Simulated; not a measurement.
# SiGeH (doublet): PBE, BLYP, r2SCAN, PBE0, B3LYP over a scan of the distance Si1–Ge2, cc-pVTZ, part 2 of 3

Gaussian basis; cc-pVTZ, all electrons in the functionals. The steps go on from the part before.

### Step 17. r2SCAN, 2.988 Å

in.yaml reads:

```yaml
crystal:
  periodic: [false, false, false]
  atoms:
    - {symbol: Si, position_ang: [0.000000, 0.000000, 0.497530]}
    - {symbol: Ge, position_ang: [0.000000, 0.000000, -2.490470]}
    - {symbol: H, position_ang: [0.000000, 0.000000, 1.992940]}
basis:
  gaussian: {orbitals: cc-pVTZ}
magnetization: {spin_polarized: true, initial_magnetization: 1}
hamiltonian: {xc: {name: r2SCAN}}
output: {forces: true}
```

Run with:

```sh
dft run in.yaml --threads 1 --pin off --events-out ev --progress --plain --max-ram 4096MiB --backend cpu
```

The log of the run:

```text
Functional definition: r2SCAN
  name "r2SCAN"
  cite "Furness, Kaplan, Ning, Perdew & Sun, J. Phys. Chem. Lett. 11, 8208 (2020) doi:10.1021/acs.jpclett.0c02405"
  cite "Furness, Kaplan, Ning, Perdew & Sun, J. Phys. Chem. Lett. 11, 9248 (2020) doi:10.1021/acs.jpclett.0c03077"
  parent r2scan
  parameter k0 = 0.174
  parameter k1 = 0.065
  parameter a1 = 4.9479
  exchange = r2scan_x(k0 = k0, k1 = k1, a1 = a1)
  correlation = r2scan_c
692 factors; their error is unknown
mean field evaluation 1: about -64404.8754 eV, gradient 1.8e1 eV
mean field evaluation 2: about -64365.9394 eV, gradient 5.5e1 eV
mean field evaluation 4: about -64407.6719 eV, gradient 9.1e-1 eV
mean field evaluation 8: about -64407.6846 eV, gradient 3.2e-1 eV
mean field evaluation 16: about -64407.9491 eV, gradient 5.1e-4 eV
mean field evaluation 32: about -64407.9612 eV, gradient 7.0e-2 eV
mean field evaluation 64: about -64407.2928 eV, gradient 4.8e0 eV
mean field evaluation 96: about -64407.9491 eV, gradient 1.6e-5 eV
mean field evaluation 128: about -64407.9488 eV, gradient 4.5e-1 eV
mean field -64407.96120058 eV, -2366.9489168372 hartree, gradient 1.2e-5 eV, S^2 1.538672; 13 other end points of the search recorded, 0 dependent functions left out
the calculation of the forces begins
reference -64407.96121319 eV, -2366.9489173005 hartree; 24, 23 occupied and 67, 68 virtual orbitals, 692 factors
Total energy: -64407.96121319 eV, -2366.9489173005 hartree
Atom 0 at     0.000000     0.000000     0.497530 Å, force     0.000000    -0.000000    -2.364291 eV/Å
Atom 1 at     0.000000     0.000000    -2.490470 Å, force    -0.000000     0.000000     2.081923 eV/Å
Atom 2 at     0.000000     0.000000     1.992940 Å, force    -0.000000    -0.000000     0.282368 eV/Å
Dipole moment:    -0.000000    -0.000000    -0.057849 e Å
```

Wall time 28 s (1 thread of AMD EPYC 7R13, shared host); peak memory 0.27 GiB.

From the report: ⟨S²⟩ of the determinant 1.539 (pure doublet: 0.75). The determinant of r2SCAN (⟨S²⟩ 1.54) is far from a pure spin state, so its energy mixes those of several spin states; that is harmless only where they are near-degenerate.

From 1.973 Å: +1.171 eV.

### Step 18. r2SCAN, 4.080 Å

in.yaml reads:

```yaml
crystal:
  periodic: [false, false, false]
  atoms:
    - {symbol: Si, position_ang: [0.000000, 0.000000, 0.861530]}
    - {symbol: Ge, position_ang: [0.000000, 0.000000, -3.218470]}
    - {symbol: H, position_ang: [0.000000, 0.000000, 2.356940]}
basis:
  gaussian: {orbitals: cc-pVTZ}
magnetization: {spin_polarized: true, initial_magnetization: 1}
hamiltonian: {xc: {name: r2SCAN}}
output: {forces: true}
```

The command is unchanged.

The log of the run:

```text
Functional definition: r2SCAN
  name "r2SCAN"
  cite "Furness, Kaplan, Ning, Perdew & Sun, J. Phys. Chem. Lett. 11, 8208 (2020) doi:10.1021/acs.jpclett.0c02405"
  cite "Furness, Kaplan, Ning, Perdew & Sun, J. Phys. Chem. Lett. 11, 9248 (2020) doi:10.1021/acs.jpclett.0c03077"
  parent r2scan
  parameter k0 = 0.174
  parameter k1 = 0.065
  parameter a1 = 4.9479
  exchange = r2scan_x(k0 = k0, k1 = k1, a1 = a1)
  correlation = r2scan_c
692 factors; their error is unknown
mean field evaluation 1: about -64389.6644 eV, gradient 2.9e1 eV
mean field evaluation 2: about -64256.5494 eV, gradient 9.3e1 eV
mean field evaluation 4: about -64355.0252 eV, gradient 4.8e1 eV
mean field evaluation 8: about -64406.8719 eV, gradient 3.8e-1 eV
mean field evaluation 16: about -64406.8542 eV, gradient 2.5e-5 eV
mean field evaluation 32: about -64406.8542 eV, gradient 1.4e-2 eV
mean field evaluation 64: about -64406.6350 eV, gradient 2.6e-6 eV
mean field evaluation 96: about -64406.7107 eV, gradient 2.0e-5 eV
mean field evaluation 128: about -64401.1615 eV, gradient 1.2e1 eV
mean field evaluation 160: about -64406.7098 eV, gradient 1.2e-1 eV
mean field -64406.85418133 eV, -2366.9082346302 hartree, gradient 2.7e-7 eV, S^2 1.754233; 14 other end points of the search recorded, 0 dependent functions left out
the calculation of the forces begins
reference -64406.85419520 eV, -2366.9082351397 hartree; 24, 23 occupied and 67, 68 virtual orbitals, 692 factors
Total energy: -64406.85419520 eV, -2366.9082351397 hartree
Atom 0 at     0.000000     0.000000     0.861530 Å, force     0.000000    -0.000000    -0.823009 eV/Å
Atom 1 at     0.000000     0.000000    -3.218470 Å, force    -0.000000     0.000000     0.298485 eV/Å
Atom 2 at     0.000000     0.000000     2.356940 Å, force    -0.000000     0.000000     0.524524 eV/Å
Dipole moment:     0.000000    -0.000000     0.088613 e Å
```

It took 54 s on 1 thread of AMD EPYC 7R13, shared host; peak memory 0.27 GiB.

From the report: ⟨S²⟩ of the determinant 1.754 (pure doublet: 0.75). The determinant of r2SCAN (⟨S²⟩ 1.75) is far from a pure spin state, so its energy mixes those of several spin states; that is harmless only where they are near-degenerate.

From 1.973 Å: +2.279 eV.

### Step 19. r2SCAN, 6.059 Å

in.yaml reads:

```yaml
crystal:
  periodic: [false, false, false]
  atoms:
    - {symbol: Si, position_ang: [0.000000, 0.000000, 1.521197]}
    - {symbol: Ge, position_ang: [0.000000, 0.000000, -4.537803]}
    - {symbol: H, position_ang: [0.000000, 0.000000, 3.016607]}
basis:
  gaussian: {orbitals: cc-pVTZ}
magnetization: {spin_polarized: true, initial_magnetization: 1}
hamiltonian: {xc: {name: r2SCAN}}
```

Same command.

The log of the run, cut to the lines that bear on the results:

```text
Functional definition: r2SCAN
  name "r2SCAN"
  cite "Furness, Kaplan, Ning, Perdew & Sun, J. Phys. Chem. Lett. 11, 8208 (2020) doi:10.1021/acs.jpclett.0c02405"
  cite "Furness, Kaplan, Ning, Perdew & Sun, J. Phys. Chem. Lett. 11, 9248 (2020) doi:10.1021/acs.jpclett.0c03077"
  parent r2scan
[...]
692 factors; their error is unknown
[...]
mean field -64406.71010612 eV, -2366.9029399638 hartree, gradient 9.8e-7 eV, S^2 1.765409; 21 other end points of the search recorded, 0 dependent functions left out
reference -64406.71012213 eV, -2366.9029405522 hartree; 24, 23 occupied and 67, 68 virtual orbitals, 692 factors
Total energy: -64406.71012213 eV, -2366.9029405522 hartree
```

Wall time 2.3 min (1 thread of AMD EPYC 7R13, shared host); peak memory 0.27 GiB.

From the report: ⟨S²⟩ of the determinant 1.765 (pure doublet: 0.75). The determinant of r2SCAN (⟨S²⟩ 1.77) is far from a pure spin state, so its energy mixes those of several spin states; that is harmless only where they are near-degenerate.

From 1.973 Å: +2.423 eV.

### Step 20. PBE0, 1.973 Å

in.yaml reads:

```yaml
crystal:
  periodic: [false, false, false]
  atoms:
    - {symbol: Si, position_ang: [0.000000, 0.000000, 0.159197]}
    - {symbol: Ge, position_ang: [0.000000, 0.000000, -1.813803]}
    - {symbol: H, position_ang: [0.000000, 0.000000, 1.654607]}
basis:
  gaussian: {orbitals: cc-pVTZ}
magnetization: {spin_polarized: true, initial_magnetization: 1}
hamiltonian: {xc: {name: PBE0}}
output: {orbitals: {seedname: orbitals}}
```

The command is unchanged.

The log of the run, cut to the lines that bear on the results:

```text
Functional definition: PBE0
  name "PBE0"
  cite "Adamo & Barone, J. Chem. Phys. 110, 6158 (1999) doi:10.1063/1.478522"
  cite "Perdew, Burke & Ernzerhof, Phys. Rev. Lett. 77, 3865 (1996) doi:10.1103/PhysRevLett.77.3865"
  parent pbe
[...]
758 factors; their error is unknown
[...]
mean field -64399.65056730 eV, -2366.6435066973 hartree, gradient 3.7e-5 eV, S^2 0.755622; 3 other end points of the search recorded, 0 dependent functions left out
reference -64399.65058882 eV, -2366.6435074880 hartree; 24, 23 occupied and 67, 68 virtual orbitals, 758 factors
Total energy: -64399.65058882 eV, -2366.6435074880 hartree
```

It took 3.2 s on 1 thread of AMD EPYC 7R13, shared host; peak memory 0.27 GiB.

From the report: ⟨S²⟩ of the determinant 0.756 (pure doublet: 0.75).

### Step 21. PBE0, 2.190 Å

in.yaml reads:

```yaml
crystal:
  periodic: [false, false, false]
  atoms:
    - {symbol: Si, position_ang: [0.000000, 0.000000, 0.231514]}
    - {symbol: Ge, position_ang: [0.000000, 0.000000, -1.958437]}
    - {symbol: H, position_ang: [0.000000, 0.000000, 1.726924]}
basis:
  gaussian: {orbitals: cc-pVTZ}
magnetization: {spin_polarized: true, initial_magnetization: 1}
hamiltonian: {xc: {name: PBE0}}
output: {forces: true, orbitals: {seedname: orbitals}}
```

The command is unchanged.

The log of the run, cut to the lines that bear on the results:

```text
Functional definition: PBE0
  name "PBE0"
  cite "Adamo & Barone, J. Chem. Phys. 110, 6158 (1999) doi:10.1063/1.478522"
  cite "Perdew, Burke & Ernzerhof, Phys. Rev. Lett. 77, 3865 (1996) doi:10.1103/PhysRevLett.77.3865"
  parent pbe
[...]
758 factors; their error is unknown
[...]
mean field -64400.19927680 eV, -2366.6636713995 hartree, gradient 3.5e-5 eV, S^2 0.757211; 2 other end points of the search recorded, 0 dependent functions left out
[...]
reference -64400.19929884 eV, -2366.6636722093 hartree; 24, 23 occupied and 67, 68 virtual orbitals, 758 factors
Total energy: -64400.19929884 eV, -2366.6636722093 hartree
Atom 0 at     0.000000     0.000000     0.231514 Å, force    -0.000000     0.000000    -0.002492 eV/Å
Atom 1 at     0.000000     0.000000    -1.958437 Å, force     0.000000    -0.000000    -0.028097 eV/Å
Atom 2 at     0.000000     0.000000     1.726924 Å, force     0.000000    -0.000000     0.030589 eV/Å
Dipole moment:    -0.000000    -0.000000     0.110886 e Å
```

Run time: 4.2 s. Hardware: 1 thread of AMD EPYC 7R13, shared host; peak memory 0.27 GiB.

From the report: ⟨S²⟩ of the determinant 0.757 (pure doublet: 0.75).

From 1.973 Å: -0.549 eV.

### Step 22. PBE0, 2.372 Å

in.yaml reads:

```yaml
crystal:
  periodic: [false, false, false]
  atoms:
    - {symbol: Si, position_ang: [0.000000, 0.000000, 0.292197]}
    - {symbol: Ge, position_ang: [0.000000, 0.000000, -2.079803]}
    - {symbol: H, position_ang: [0.000000, 0.000000, 1.787607]}
basis:
  gaussian: {orbitals: cc-pVTZ}
magnetization: {spin_polarized: true, initial_magnetization: 1}
hamiltonian: {xc: {name: PBE0}}
output: {orbitals: {seedname: orbitals}}
```

Same command.

The log of the run, cut to the lines that bear on the results:

```text
Functional definition: PBE0
  name "PBE0"
  cite "Adamo & Barone, J. Chem. Phys. 110, 6158 (1999) doi:10.1063/1.478522"
  cite "Perdew, Burke & Ernzerhof, Phys. Rev. Lett. 77, 3865 (1996) doi:10.1103/PhysRevLett.77.3865"
  parent pbe
[...]
758 factors; their error is unknown
[...]
mean field -64399.98087710 eV, -2366.6556453585 hartree, gradient 2.0e-6 eV, S^2 0.803786; 4 other end points of the search recorded, 0 dependent functions left out
reference -64399.98089963 eV, -2366.6556461865 hartree; 24, 23 occupied and 67, 68 virtual orbitals, 758 factors
Total energy: -64399.98089963 eV, -2366.6556461865 hartree
```

It took 9.5 s on 1 thread of AMD EPYC 7R13, shared host; peak memory 0.33 GiB.

From the report: ⟨S²⟩ of the determinant 0.804 (pure doublet: 0.75).

From 1.973 Å: -0.330 eV.

### Step 23. PBE0, 2.988 Å

in.yaml reads:

```yaml
crystal:
  periodic: [false, false, false]
  atoms:
    - {symbol: Si, position_ang: [0.000000, 0.000000, 0.497530]}
    - {symbol: Ge, position_ang: [0.000000, 0.000000, -2.490470]}
    - {symbol: H, position_ang: [0.000000, 0.000000, 1.992940]}
basis:
  gaussian: {orbitals: cc-pVTZ}
magnetization: {spin_polarized: true, initial_magnetization: 1}
hamiltonian: {xc: {name: PBE0}}
output: {forces: true, orbitals: {seedname: orbitals}}
```

The command is unchanged.

The log of the run, cut to the lines that bear on the results:

```text
Functional definition: PBE0
  name "PBE0"
  cite "Adamo & Barone, J. Chem. Phys. 110, 6158 (1999) doi:10.1063/1.478522"
  cite "Perdew, Burke & Ernzerhof, Phys. Rev. Lett. 77, 3865 (1996) doi:10.1103/PhysRevLett.77.3865"
  parent pbe
[...]
758 factors; their error is unknown
[...]
mean field -64398.49677917 eV, -2366.6011057657 hartree, gradient 3.7e-5 eV, S^2 1.549053; 12 other end points of the search recorded, 0 dependent functions left out
[...]
reference -64398.49680415 eV, -2366.6011066837 hartree; 24, 23 occupied and 67, 68 virtual orbitals, 758 factors
Total energy: -64398.49680415 eV, -2366.6011066837 hartree
Atom 0 at     0.000000     0.000000     0.497530 Å, force    -0.000000    -0.000000    -2.212807 eV/Å
Atom 1 at     0.000000     0.000000    -2.490470 Å, force    -0.000000     0.000000     1.887594 eV/Å
Atom 2 at     0.000000     0.000000     1.992940 Å, force     0.000000     0.000000     0.325212 eV/Å
Dipole moment:    -0.000000    -0.000000    -0.010733 e Å
```

It took 16 s on 1 thread of AMD EPYC 7R13, shared host; peak memory 0.27 GiB.

From the report: ⟨S²⟩ of the determinant 1.549 (pure doublet: 0.75). The determinant of PBE0 (⟨S²⟩ 1.55) is far from a pure spin state, so its energy mixes those of several spin states; that is harmless only where they are near-degenerate.

From 1.973 Å: +1.154 eV.

### Step 24. PBE0, 4.080 Å

in.yaml reads:

```yaml
crystal:
  periodic: [false, false, false]
  atoms:
    - {symbol: Si, position_ang: [0.000000, 0.000000, 0.861530]}
    - {symbol: Ge, position_ang: [0.000000, 0.000000, -3.218470]}
    - {symbol: H, position_ang: [0.000000, 0.000000, 2.356940]}
basis:
  gaussian: {orbitals: cc-pVTZ}
magnetization: {spin_polarized: true, initial_magnetization: 1}
hamiltonian: {xc: {name: PBE0}}
output: {forces: true, orbitals: {seedname: orbitals}}
```

The command is unchanged.

The log of the run:

```text
Functional definition: PBE0
  name "PBE0"
  cite "Adamo & Barone, J. Chem. Phys. 110, 6158 (1999) doi:10.1063/1.478522"
  cite "Perdew, Burke & Ernzerhof, Phys. Rev. Lett. 77, 3865 (1996) doi:10.1103/PhysRevLett.77.3865"
  parent pbe
  parameter a = 0.25
  parameter kappa = 0.804
  parameter beta = 0.06672455060314922
  exchange = (1 - a)*pbe_x(kappa = kappa, mu = beta*pi^2/3) + a*exact_x
  correlation = pbe_c(beta = beta)
563 factors; integrals over basis functions are off by at most 9.4e-4 eV
mean field evaluation 1: about -64381.2685 eV, gradient 2.7e1 eV
mean field evaluation 2: about -64260.1618 eV, gradient 8.2e1 eV
mean field evaluation 4: about -64388.4933 eV, gradient 2.1e1 eV
mean field evaluation 8: about -64396.2218 eV, gradient 5.1e0 eV
mean field evaluation 16: about -64396.4023 eV, gradient 5.9e-1 eV
mean field evaluation 32: about -64397.5713 eV, gradient 7.9e-5 eV
mean field evaluation 64: about -64285.5621 eV, gradient 6.8e1 eV
mean field evaluation 96: about -64397.5496 eV, gradient 4.7e-1 eV
mean field evaluation 128: about -64397.2894 eV, gradient 2.8e-1 eV
mean field -64397.57132573 eV, -2366.5670959790 hartree, gradient 2.2e-6 eV, S^2 1.749040; 11 other end points of the search recorded, 0 dependent functions left out
the calculation of the forces begins
reference -64397.57135283 eV, -2366.5670969748 hartree; 24, 23 occupied and 67, 68 virtual orbitals, 563 factors
Total energy: -64397.57135283 eV, -2366.5670969748 hartree
Atom 0 at     0.000000     0.000000     0.861530 Å, force    -0.000000     0.000000    -0.789084 eV/Å
Atom 1 at     0.000000     0.000000    -3.218470 Å, force    -0.000000     0.000000     0.232807 eV/Å
Atom 2 at     0.000000     0.000000     2.356940 Å, force     0.000000    -0.000000     0.556277 eV/Å
Dipole moment:     0.000000    -0.000000     0.145897 e Å
```

It took 28 s on 1 thread of AMD EPYC 7R13, shared host; peak memory 0.27 GiB.

From the report: ⟨S²⟩ of the determinant 1.749 (pure doublet: 0.75). The determinant of PBE0 (⟨S²⟩ 1.75) is far from a pure spin state, so its energy mixes those of several spin states; that is harmless only where they are near-degenerate.

From 1.973 Å: +2.079 eV.

### Step 25. PBE0, 6.059 Å

in.yaml reads:

```yaml
crystal:
  periodic: [false, false, false]
  atoms:
    - {symbol: Si, position_ang: [0.000000, 0.000000, 1.521197]}
    - {symbol: Ge, position_ang: [0.000000, 0.000000, -4.537803]}
    - {symbol: H, position_ang: [0.000000, 0.000000, 3.016607]}
basis:
  gaussian: {orbitals: cc-pVTZ}
magnetization: {spin_polarized: true, initial_magnetization: 1}
hamiltonian: {xc: {name: PBE0}}
output: {orbitals: {seedname: orbitals}}
```

Same command.

The log of the run, cut to the lines that bear on the results:

```text
Functional definition: PBE0
  name "PBE0"
  cite "Adamo & Barone, J. Chem. Phys. 110, 6158 (1999) doi:10.1063/1.478522"
  cite "Perdew, Burke & Ernzerhof, Phys. Rev. Lett. 77, 3865 (1996) doi:10.1103/PhysRevLett.77.3865"
  parent pbe
[...]
563 factors; integrals over basis functions are off by at most 9.4e-4 eV
[...]
mean field -64397.45437597 eV, -2366.5627981544 hartree, gradient 6.7e-7 eV, S^2 1.760613; 11 other end points of the search recorded, 0 dependent functions left out
reference -64397.45440701 eV, -2366.5627992953 hartree; 24, 23 occupied and 67, 68 virtual orbitals, 563 factors
Total energy: -64397.45440701 eV, -2366.5627992953 hartree
```

Wall time 32 s (1 thread of AMD EPYC 7R13, shared host); peak memory 0.27 GiB.

From the report: ⟨S²⟩ of the determinant 1.761 (pure doublet: 0.75). The determinant of PBE0 (⟨S²⟩ 1.76) is far from a pure spin state, so its energy mixes those of several spin states; that is harmless only where they are near-degenerate.

From 1.973 Å: +2.196 eV.

### Step 26. B3LYP, 1.973 Å

in.yaml reads:

```yaml
crystal:
  periodic: [false, false, false]
  atoms:
    - {symbol: Si, position_ang: [0.000000, 0.000000, 0.159197]}
    - {symbol: Ge, position_ang: [0.000000, 0.000000, -1.813803]}
    - {symbol: H, position_ang: [0.000000, 0.000000, 1.654607]}
basis:
  gaussian: {orbitals: cc-pVTZ}
magnetization: {spin_polarized: true, initial_magnetization: 1}
hamiltonian: {xc: {name: B3LYP}}
```

Same command.

The log of the run, cut to the lines that bear on the results:

```text
Functional definition: B3LYP
  name "B3LYP"
  cite "Stephens, Devlin, Chabalowski & Frisch, J. Phys. Chem. 98, 11623 (1994) doi:10.1021/j100096a001"
  cite "Becke, Phys. Rev. A 38, 3098 (1988) doi:10.1103/PhysRevA.38.3098"
  cite "Lee, Yang & Parr, Phys. Rev. B 37, 785 (1988) doi:10.1103/PhysRevB.37.785"
  cite "Vosko, Wilk & Nusair, Can. J. Phys. 58, 1200 (1980) doi:10.1139/p80-159"
[...]
758 factors; their error is unknown
[...]
mean field -64411.96485249 eV, -2367.0960483310 hartree, gradient 1.3e-5 eV, S^2 0.753408; 3 other end points of the search recorded, 0 dependent functions left out
reference -64411.96503953 eV, -2367.0960552045 hartree; 24, 23 occupied and 67, 68 virtual orbitals, 758 factors
Total energy: -64411.96503953 eV, -2367.0960552045 hartree
```

Wall time 4.4 s (1 thread of AMD EPYC 7R13, shared host); peak memory 0.27 GiB.

From the report: ⟨S²⟩ of the determinant 0.753 (pure doublet: 0.75).

### Step 27. B3LYP, 2.190 Å

in.yaml reads:

```yaml
crystal:
  periodic: [false, false, false]
  atoms:
    - {symbol: Si, position_ang: [0.000000, 0.000000, 0.231514]}
    - {symbol: Ge, position_ang: [0.000000, 0.000000, -1.958437]}
    - {symbol: H, position_ang: [0.000000, 0.000000, 1.726924]}
basis:
  gaussian: {orbitals: cc-pVTZ}
magnetization: {spin_polarized: true, initial_magnetization: 1}
hamiltonian: {xc: {name: B3LYP}}
```

Same command.

The log of the run, cut to the lines that bear on the results:

```text
Functional definition: B3LYP
  name "B3LYP"
  cite "Stephens, Devlin, Chabalowski & Frisch, J. Phys. Chem. 98, 11623 (1994) doi:10.1021/j100096a001"
  cite "Becke, Phys. Rev. A 38, 3098 (1988) doi:10.1103/PhysRevA.38.3098"
  cite "Lee, Yang & Parr, Phys. Rev. B 37, 785 (1988) doi:10.1103/PhysRevB.37.785"
  cite "Vosko, Wilk & Nusair, Can. J. Phys. 58, 1200 (1980) doi:10.1139/p80-159"
[...]
758 factors; their error is unknown
[...]
mean field -64412.55528079 eV, -2367.1177461709 hartree, gradient 1.4e-5 eV, S^2 0.753764; 3 other end points of the search recorded, 0 dependent functions left out
reference -64412.55547177 eV, -2367.1177531893 hartree; 24, 23 occupied and 67, 68 virtual orbitals, 758 factors
Total energy: -64412.55547177 eV, -2367.1177531893 hartree
```

It took 4.9 s on 1 thread of AMD EPYC 7R13, shared host; peak memory 0.27 GiB.

From the report: ⟨S²⟩ of the determinant 0.754 (pure doublet: 0.75).

From 1.973 Å: -0.590 eV.

### Step 28. B3LYP, 2.372 Å

in.yaml reads:

```yaml
crystal:
  periodic: [false, false, false]
  atoms:
    - {symbol: Si, position_ang: [0.000000, 0.000000, 0.292197]}
    - {symbol: Ge, position_ang: [0.000000, 0.000000, -2.079803]}
    - {symbol: H, position_ang: [0.000000, 0.000000, 1.787607]}
basis:
  gaussian: {orbitals: cc-pVTZ}
magnetization: {spin_polarized: true, initial_magnetization: 1}
hamiltonian: {xc: {name: B3LYP}}
```

Same command.

The log of the run, cut to the lines that bear on the results:

```text
Functional definition: B3LYP
  name "B3LYP"
  cite "Stephens, Devlin, Chabalowski & Frisch, J. Phys. Chem. 98, 11623 (1994) doi:10.1021/j100096a001"
  cite "Becke, Phys. Rev. A 38, 3098 (1988) doi:10.1103/PhysRevA.38.3098"
  cite "Lee, Yang & Parr, Phys. Rev. B 37, 785 (1988) doi:10.1103/PhysRevB.37.785"
  cite "Vosko, Wilk & Nusair, Can. J. Phys. 58, 1200 (1980) doi:10.1139/p80-159"
[...]
758 factors; their error is unknown
[...]
mean field -64412.38344307 eV, -2367.1114312510 hartree, gradient 1.9e-5 eV, S^2 0.755605; 5 other end points of the search recorded, 0 dependent functions left out
reference -64412.38363695 eV, -2367.1114383762 hartree; 24, 23 occupied and 67, 68 virtual orbitals, 758 factors
Total energy: -64412.38363695 eV, -2367.1114383762 hartree
```

It took 6.5 s on 1 thread of AMD EPYC 7R13, shared host; peak memory 0.27 GiB.

From the report: ⟨S²⟩ of the determinant 0.756 (pure doublet: 0.75).

From 1.973 Å: -0.419 eV.

(Continued in part 3 of 3.)
